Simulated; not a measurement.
# InAg (Pm-3m): notebook

Runs on InAg. Level: LDA. Tasks: single point, equation of state.

Everything below comes from runs of the program. Logs are shortened: lines on timing, memory, paths and dates and some standing lists are left out, and cuts for length are marked.

## Step 1: The crystal as given

It takes space group Pm-3m (No. 221, cubic). Conventional cell: a = 3.465 Å, b = 3.465 Å, c = 3.465 Å, α = 90.00°, β = 90.00°, γ = 90.00°. In (site symmetry m-3m) is surrounded by 8 Ag at 3.00 Å. Ag (site symmetry m-3m) is surrounded by 8 In at 3.00 Å.

The cell comes from a database or a generator and needn't be the stable form of this composition.

## Step 2: Single point, LDA, 19.55 Å³/atom (volume scaled by 0.94)

File input.yaml:

```yaml
crystal:
  lattice:
    - [3.394058841, 0.0, 0.0]
    - [0.0, 3.394058841, 0.0]
    - [0.0, 0.0, 3.394058841]
  atoms:
    - { symbol: In, position: [0.5, 0.5, 0.5] }
    - { symbol: Ag, position: [0.0, 0.0, 0.0] }
hamiltonian:
  xc: lda
  pseudopotentials: { kind: paw }
kpoints:
  mp_grid: { grid: [8, 8, 8] }
scf:
  occupations: { method: fermi_dirac, width: 0.05 }
output:
  forces: true
  stress: true
  eigenvalues: true
```

Potentials or basis: built-in PAW.

On the command line:

```bash
$ dft run input.yaml --threads 2 --pin off --max-ram 5632MiB --backend cpu --events-out ev --progress --plain --runs-dir out
```

Standard output:

```text
Warning: RAYON_NUM_THREADS=2 ignored (pool sized by the plan → 2); use --threads N
Engine: dft, x86_64-unknown-linux-gnu
Pseudopotentials: kind: paw
Pseudopotential: In, paw, valence charge 13, recommended cutoff 420 eV (normal), In.paw
Pseudopotential: Ag, paw, valence charge 19, recommended cutoff 420 eV (normal), Ag.paw
Functional definition: SPW92
  exchange = slater_x
  correlation = pw_c
Crystal: 2 atoms, lattice volume = 39.098 Å³
Basis set: ecut = 420 eV, 751 PW (Γ)
Bands: 20, of which v1, the nominal top of the filled ones, is band 16 counted from 1 (15 counted from 0)
Symmetry: 48 space group operations
Space group: Pm-3m (ITA 221), of the structure as read, at distance tolerance 3.4e-5 Å
k-points: 35 of 512
Non-local potential: In, projectors of the file, l = 0: 2, l = 1: 2, l = 2: 2, l = 3: 2
Non-local potential: Ag, projectors of the file, l = 0: 3, l = 1: 2, l = 2: 2, l = 3: 1
PAW form: soft (Blöchl's): semilocal exchange-correlation on the pseudo side does not see the compensation charge
PAW frozen core: In, regenerated for the run's functional, and the local potential with it (the file was generated under x = pbe(κ = 0.804, μ = 0.2195149727645171), c = pbe(β = 0.06672455060314922))
PAW frozen core: Ag, regenerated for the run's functional, and the local potential with it (the file was generated under x = pbe(κ = 0.804, μ = 0.2195149727645171), c = pbe(β = 0.06672455060314922))
PAW one-centre angular grid: In, 590 points (default); XC on 64 Gauss nodes
PAW one-centre angular grid: Ag, 590 points (default); XC on 64 Gauss nodes
Initial density: superposition of atomic densities (neutral atoms: chi_scale 0, normalization atom), corrected by the library's trained network
Initial wavefunctions: pseudopotential atomic-orbital guess
Functional: x = slater, c = lda
SCF iter   1: F=—  HF=-12915.238180 eV  |F-HF|=—  |Δ(HF+E_count)|=         —  Δρ=1.06e-2  dr2=2.89e-2  ethr=1.77e-3  ⟨swp⟩=5.9  Hψ=3032  notcnv=0
preconditioner: auto → Resta (q_TF=auto, 2.639 Å⁻¹)  ε∞=5.3  [insulator: Δε(μ)=0.200 eV  Ē_g=13.998 eV  σ=0.050 eV  W_gap=0.75  n_scr=18 (ndim 8)  ℏωp=29.1 eV  f_vac=0.000  D(μ)=0.34/eV (n_scr^D=0)  ε∞_Penn≈5.3]
SCF iter   2: F=—  HF=-12915.230306 eV  |F-HF|=—  |Δ(HF+E_count)|=   7.87e-3  Δρ=3.66e-3  dr2=2.00e-3  ethr=9.02e-5  ⟨swp⟩=2.6  Hψ=1530  notcnv=0  defer=4
SCF iter   3: F=—  HF=-12915.229904 eV  |F-HF|=—  |Δ(HF+E_count)|=   4.02e-4  Δρ=1.50e-3  dr2=3.36e-4  ethr=6.25e-6  ⟨swp⟩=2.0  Hψ=868  notcnv=0  defer=4
SCF iter   4: F=—  HF=-12915.229863 eV  |F-HF|=—  |Δ(HF+E_count)|=   4.07e-5  Δρ=3.22e-4  dr2=2.69e-5  ethr=1.05e-6  ⟨swp⟩=1.0  Hψ=696  notcnv=0  defer=4
SCF iter   5: F=—  HF=-12915.229857 eV  |F-HF|=—  |Δ(HF+E_count)|=   6.64e-6  Δρ=5.99e-5  dr2=1.13e-6  ethr=8.40e-8  ⟨swp⟩=1.2  Hψ=702  notcnv=0  defer=4
SCF iter   6: F=-12915.229857 eV  HF=-12915.229857 eV  |F-HF|=3.34e-8  |Δ(HF+E_count)|=   9.09e-8  Δρ=1.14e-5  dr2=4.42e-8  ethr=3.13e-10  ⟨swp⟩=6.1  Hψ=3188  notcnv=0
SCF 1 converged in 6 iterations: F = -12915.229857 eV  dr2 = 4.42e-8
SCF converged after 6 iterations
Free energy (F): -12915.229857 eV
Harris-Foulkes:  -12915.229857 eV  (|F-HF|=3.34e-8)
Internal energy: -12915.226502 eV  (E = F + TS)
E sigma→0 (E₀):  -12915.228179 eV
Entropy (-TS):   -0.003355 eV (-1.677 meV/atom)
Fermi energy:    14.787780 eV
--- Per-component energies (eV) ---
  E_band       = -264.917798
  E_kinetic    = 771.938705
  E_local      = -3420.850660  (includes V_loc(G=0)·N_el)
  E_nonlocal   = 455.930724
  E_hartree    = 1489.955148
  E_xc         = -398.299898
  E_vxc        = -337.050041  (∫ρ·V_xc dr)
  E_paw        = -7784.598098  (= ΣΔE_a)
  E_vpaw       = -714.812036  (= ΣTr[D̂ρ^β])
  E_aug_tail   = 0.000286  (compensation charges beyond the density's cutoff)
  E_ewald      = -4030.312054
  E_core_change = 1.009344  (= ΣΔE_core)
  E_smearing   = -0.003355  (= −TS)
  E_closure    = 0.000000  (closes the sum)
  Σ components = -12915.229857   (vs F -12915.229857, Δ=0.00e0)
--- Forces (eV/Å), atoms counted from 1 ---
  atom   1  In     0.00000000    -0.00000000    -0.00000000
  atom   2  Ag    -0.00000000     0.00000000    -0.00000000
  max |Σ_I F_I| component: 3.16e-30 eV/Å
--- Stress (GPa, compression-positive) ---
       -1.412381       0.000000       0.000000
        0.000000      -1.412381       0.000000
        0.000000       0.000000      -1.412381
  P = ⅓ Tr σ = -1.4124 GPa (-14.124 kbar)
--- Band table (eV; the first three rows and the last of 35) ---
  k-point 0: bands = ["-77.7769", "-41.3179", "-41.3179", "-41.3179", "-0.1317", "-0.1317", "0.1704", "0.1704", "0.1704", "4.7315", "9.0938", "9.0938", "10.0121", "10.0121", "10.0121", "17.9122", "17.9122", "17.9122", "21.3253", "23.5062"]
  k-point 1: bands = ["-77.7768", "-41.3196", "-41.3178", "-41.3178", "-0.1256", "-0.0920", "0.1580", "0.1580", "0.1741", "4.9573", "9.0951", "9.1438", "9.9204", "9.9204", "10.0057", "16.2530", "18.2868", "18.2868", "21.9979", "23.5395"]
  k-point 2: bands = ["-77.7767", "-41.3238", "-41.3175", "-41.3175", "-0.1107", "0.0034", "0.1283", "0.1283", "0.1831", "5.6277", "9.0982", "9.2227", "9.7154", "9.7154", "9.9904", "13.8037", "19.3318", "19.3318", "22.4271", "23.6372"]
  k-point 34: bands = ["-77.7756", "-41.3277", "-41.3277", "-41.3277", "-0.0431", "-0.0431", "-0.0431", "0.3401", "0.3401", "8.5804", "8.5804", "8.5804", "10.4038", "10.4038", "13.6003", "17.1936", "17.1936", "17.1936", "17.3502", "17.3502"]
```

Wall time 5.2 s (2 threads of Intel Xeon at 2.50GHz (Skylake/Cascade Lake), shared host); peak memory 0.33 GiB.

Results:

```yaml
Free_energy: -12915.2299 eV
Pressure: -1.4 GPa
Band_gap_on_the_k_mesh: none (metal or under the smearing width)
```

Caveat: the PAW data sets come from PBE, with cores solved anew for the run's functional, which leaves a small shift of forces and pressure.

## Step 3: Single point, LDA, 19.97 Å³/atom (volume scaled by 0.96)

Edit input.yaml of step 2 so:

```diff
@@ -2,5 +2,5 @@
   lattice:
-    - [3.394058841, 0.0, 0.0]
-    - [0.0, 3.394058841, 0.0]
-    - [0.0, 0.0, 3.394058841]
+    - [3.4179614513, 0.0, 0.0]
+    - [0.0, 3.4179614513, 0.0]
+    - [0.0, 0.0, 3.4179614513]
   atoms:
```

Potentials or basis: built-in PAW.

On the command line:

```bash
$ dft run input.yaml --threads 2 --pin off --max-ram 5632MiB --backend cpu --events-out ev --progress --plain --runs-dir out
```

It took 5.9 s on 2 threads of Intel Xeon at 2.50GHz (Skylake/Cascade Lake), shared host; peak memory 0.34 GiB.

Results (log left out):

```yaml
Free_energy: -12915.2184 eV
Pressure: -2.9 GPa
Band_gap_on_the_k_mesh: none (metal or under the smearing width)
```

Caveat: the PAW data sets come from PBE, with cores solved anew for the run's functional, which leaves a small shift of forces and pressure.

## Step 4: Single point, LDA, 20.38 Å³/atom (volume scaled by 0.98)

Edit input.yaml of step 3 so:

```diff
@@ -2,5 +2,5 @@
   lattice:
-    - [3.4179614513, 0.0, 0.0]
-    - [0.0, 3.4179614513, 0.0]
-    - [0.0, 0.0, 3.4179614513]
+    - [3.4415343442, 0.0, 0.0]
+    - [0.0, 3.4415343442, 0.0]
+    - [0.0, 0.0, 3.4415343442]
   atoms:
```

On the command line:

```bash
$ dft run input.yaml --threads 2 --pin off --max-ram 5632MiB --backend cpu --events-out ev --progress --plain --runs-dir out
```

Run time: 6.1 s. Hardware: 2 threads of Intel Xeon at 2.50GHz (Skylake/Cascade Lake), shared host; peak memory 0.34 GiB.

Results (log left out):

* Free energy: -12915.1997 eV
* Pressure: -4.2 GPa
* Band gap on the k mesh: none (metal or under the smearing width)

Caveat: the PAW data sets come from PBE, with cores solved anew for the run's functional, which leaves a small shift of forces and pressure.

## Step 5: Single point, LDA, 20.80 Å³/atom

Edit input.yaml of step 4 so:

```diff
@@ -2,5 +2,5 @@
   lattice:
-    - [3.4415343442, 0.0, 0.0]
-    - [0.0, 3.4415343442, 0.0]
-    - [0.0, 0.0, 3.4415343442]
+    - [3.46478866, 0.0, 0.0]
+    - [0.0, 3.46478866, 0.0]
+    - [0.0, 0.0, 3.46478866]
   atoms:
```

On the command line:

```bash
$ dft run input.yaml --threads 2 --pin off --max-ram 5632MiB --backend cpu --events-out ev --progress --plain --runs-dir out
```

Run time: 5.7 s. Hardware: 2 threads of Intel Xeon at 2.50GHz (Skylake/Cascade Lake), shared host; peak memory 0.34 GiB.

Results (log left out):

| Item | Value |
| --- | --- |
| Free energy | -12915.1747 eV |
| Pressure | -5.4 GPa |
| Band gap on the k mesh | none (metal or under the smearing width) |

Caveat: the PAW data sets come from PBE, with cores solved anew for the run's functional, which leaves a small shift of forces and pressure.

## Step 6: Single point, LDA, 21.21 Å³/atom (volume scaled by 1.02)

Edit input.yaml of step 5 so:

```diff
@@ -2,5 +2,5 @@
   lattice:
-    - [3.46478866, 0.0, 0.0]
-    - [0.0, 3.46478866, 0.0]
-    - [0.0, 0.0, 3.46478866]
+    - [3.487734949, 0.0, 0.0]
+    - [0.0, 3.487734949, 0.0]
+    - [0.0, 0.0, 3.487734949]
   atoms:
```

Potentials or basis: built-in PAW.

On the command line:

```bash
$ dft run input.yaml --threads 2 --pin off --max-ram 5632MiB --backend cpu --events-out ev --progress --plain --runs-dir out
```

It took 5.7 s on 2 threads of Intel Xeon at 2.50GHz (Skylake/Cascade Lake), shared host; peak memory 0.34 GiB.

The run converged. Its results:

```yaml
Free_energy: -12915.1444 eV
Pressure: -6.3 GPa
Band_gap_on_the_k_mesh: none (metal or under the smearing width)
```

Caveat: the PAW data sets come from PBE, with cores solved anew for the run's functional, which leaves a small shift of forces and pressure.

## Step 7: Single point, LDA, 21.63 Å³/atom (volume scaled by 1.04)

Edit input.yaml of step 6 so:

```diff
@@ -2,5 +2,5 @@
   lattice:
-    - [3.487734949, 0.0, 0.0]
-    - [0.0, 3.487734949, 0.0]
-    - [0.0, 0.0, 3.487734949]
+    - [3.5103832131, 0.0, 0.0]
+    - [0.0, 3.5103832131, 0.0]
+    - [0.0, 0.0, 3.5103832131]
   atoms:
```

On the command line:

```bash
$ dft run input.yaml --threads 2 --pin off --max-ram 5632MiB --backend cpu --events-out ev --progress --plain --runs-dir out
```

Run time: 5.4 s. Hardware: 2 threads of Intel Xeon at 2.50GHz (Skylake/Cascade Lake), shared host; peak memory 0.34 GiB.

The run converged. Its results:

```
Free energy            : -12915.1096 eV
Pressure               : -7.1 GPa
Band gap on the k mesh : none (metal or under the smearing width)
```

Caveat: the PAW data sets come from PBE, with cores solved anew for the run's functional, which leaves a small shift of forces and pressure.

## Step 8: Single point, LDA, 22.04 Å³/atom (volume scaled by 1.06)

Edit input.yaml of step 7 so:

```diff
@@ -2,5 +2,5 @@
   lattice:
-    - [3.5103832131, 0.0, 0.0]
-    - [0.0, 3.5103832131, 0.0]
-    - [0.0, 0.0, 3.5103832131]
+    - [3.5327429447, 0.0, 0.0]
+    - [0.0, 3.5327429447, 0.0]
+    - [0.0, 0.0, 3.5327429447]
   atoms:
```

On the command line:

```bash
$ dft run input.yaml --threads 2 --pin off --max-ram 5632MiB --backend cpu --events-out ev --progress --plain --runs-dir out
```

It took 5.8 s on 2 threads of Intel Xeon at 2.50GHz (Skylake/Cascade Lake), shared host; peak memory 0.34 GiB.

It converged, with:

```
Free energy            : -12915.0708 eV
Pressure               : -7.8 GPa
Band gap on the k mesh : none (metal or under the smearing width)
```

Caveat: the PAW data sets come from PBE, with cores solved anew for the run's functional, which leaves a small shift of forces and pressure.

## Step 9: Equation of state, LDA

Potentials or basis: built-in PAW.

This step only gathers the single runs of the series.

What came out:

```
Equilibrium volume : 19.21 Å³/atom (rough: see the caveat)
Bulk modulus       : 85 GPa (rough)
```

Energy against volume, from the lowest point:
```
volume (Å³/atom)  energy (meV/atom)
          19.549               0.00
          19.965               5.71
          20.381              15.09
          20.797              27.57
          21.213              42.72
          21.629              60.15
          22.045              79.53
```

Caveat: the minimum lies near or beyond the end of the volumes run.
